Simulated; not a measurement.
# C: relaxation, part 2 of 2

Aim: relax C.

DFT PBEsol, scalar-relativistic, plane waves, PAW. Earlier steps stand in the parts before.

### 4 Variant: starting moments, spin_polarized true

input.yaml reads:

```yaml
crystal:
  lattice:
    - [0.0, 1.7769046139, 1.7769046139]
    - [1.7769046139, 0.0, 1.7769046139]
    - [1.7769046139, 1.7769046139, 0.0]
  atoms:
    - { symbol: C, position: [0.5, 0.5, 0.5], spin: 3.0 }
    - { symbol: C, position: [0.75, 0.75, 0.75], spin: 1.0 }
basis:
  ecutwfc: 420
kpoints:
  mp_grid: { grid: [12, 12, 12] }
hamiltonian:
  xc: pbesol
scf:
  occupations: { method: gaussian, width: 0.02 }
output:
  forces: true
  eigenvalues: true
  stress: true
magnetization:
  spin_polarized: true
```

The run is started by

```sh
$ dft run input.yaml --threads 4 --pin off --max-ram 12288MiB --backend cpu --events-out ev --progress --plain --runs-dir out
```

The program printed, shortened:

```text
Warning: RAYON_NUM_THREADS=4 ignored (pool sized by the plan → 4); use --threads N
[...]
Pseudopotentials: kind: paw
Pseudopotential: C, paw, valence charge 4, recommended cutoff 420 eV (normal), C.paw
Functional definition: PBEsol
[...]
Crystal: 2 atoms, lattice volume = 11.221 Å³
Basis set: ecut = 420 eV, 229 PW (Γ), exchange–correlation on 36×36×36 points (8 copies of the dense FFT grid, shifted against one another)
Bands: 10, of which v1, the nominal top of the filled ones, is band 4 counted from 1 (3 counted from 0)
Symmetry: 24 space group operations
[...]
WARN: the starting moments were not kept: the SCF closed with an absolute magnetisation of 3.3e-7 μB, where they sum to 4 μB in size (2 sites). That is at most 0.1 of that sum. Measured as dr2_m measures the in/out step, that magnetisation stands 3.9e-14 eV from none, at or under the [...]
Free energy (F): -493.335999 eV
[...]
E sigma→0 (E₀):  -493.335999 eV
Fermi energy:    15.519839 eV
[...]
--- Forces (eV/Å), atoms counted from 1 ---
  atom   1  C      0.00000000     0.00000000     0.00000000
  atom   2  C     -0.00000000    -0.00000000     0.00000000
[...]
--- Stress (GPa, compression-positive) ---
       -0.001173       0.000000      -0.000000
       -0.000000      -0.001173       0.000000
       -0.000000       0.000000      -0.001173
  P = ⅓ Tr σ = -0.0012 GPa (-0.012 kbar)
--- Band table (eV; the first three rows and the last of 144) ---
  k-point 0 ↑: bands = ["-8.1814", "13.4869", "13.4869", "13.4869", "19.0573", "19.0573", "19.0573", "27.0474", "32.5449", "40.0496"]
[...]
```

Wall time 1.1 s (4 threads of Arm Neoverse V1, shared host); peak memory 0.25 GiB.

```
    run     ending  energy change  pressure (GPa)  gap (eV)  force (eV/Å)  cycles   time
 step 3  converged              0             0.0      4.07          0.00       -  1.5 s
variant  converged   0.0 meV/atom             0.0      4.07          0.00      14  1.1 s
```

With the changed spin polarisation the energy stays within 0.5 meV/atom: no moment survives, so both runs end on the same non-magnetic state.

### 5 Summary of results

What follows sums up all 2 parts. Changes of volume or cell count from the first structure of part 1.

| quantity | value |
| --- | --- |
| relaxed cell (conventional) | a = 3.554 Å, b = 3.554 Å, c = 3.554 Å, α = 90.00°, β = 90.00°, γ = 90.00° |
| space group (0.01 Å) | Fd-3m (No. 227) |
| volume | 5.61 Å³/atom |
| gap on the mesh | 4.07 eV |
| step 4, run with starting moments, spin_polarized true (against step 3) | 0.0 meV/atom |

What this shows: The cell shrank by 1.1 % in volume on relaxing. Measured lattice constant a of C: 3.567 Å (powder; quoted in “Characterization of the Materials Synthesized by High Pressure-High Temperature Treatment of a Polymer Derived t-BC2N Ceramic”, 2011, pmc:5448883). This calculation gives 3.554 Å (-0.4 %). That is the cell relaxed with PBEsol, without thermal expansion or zero-point motion.

These are semilocal Kohn-Sham gaps, which aren't the measured quantity. Such gaps usually fall short of the measured ones.
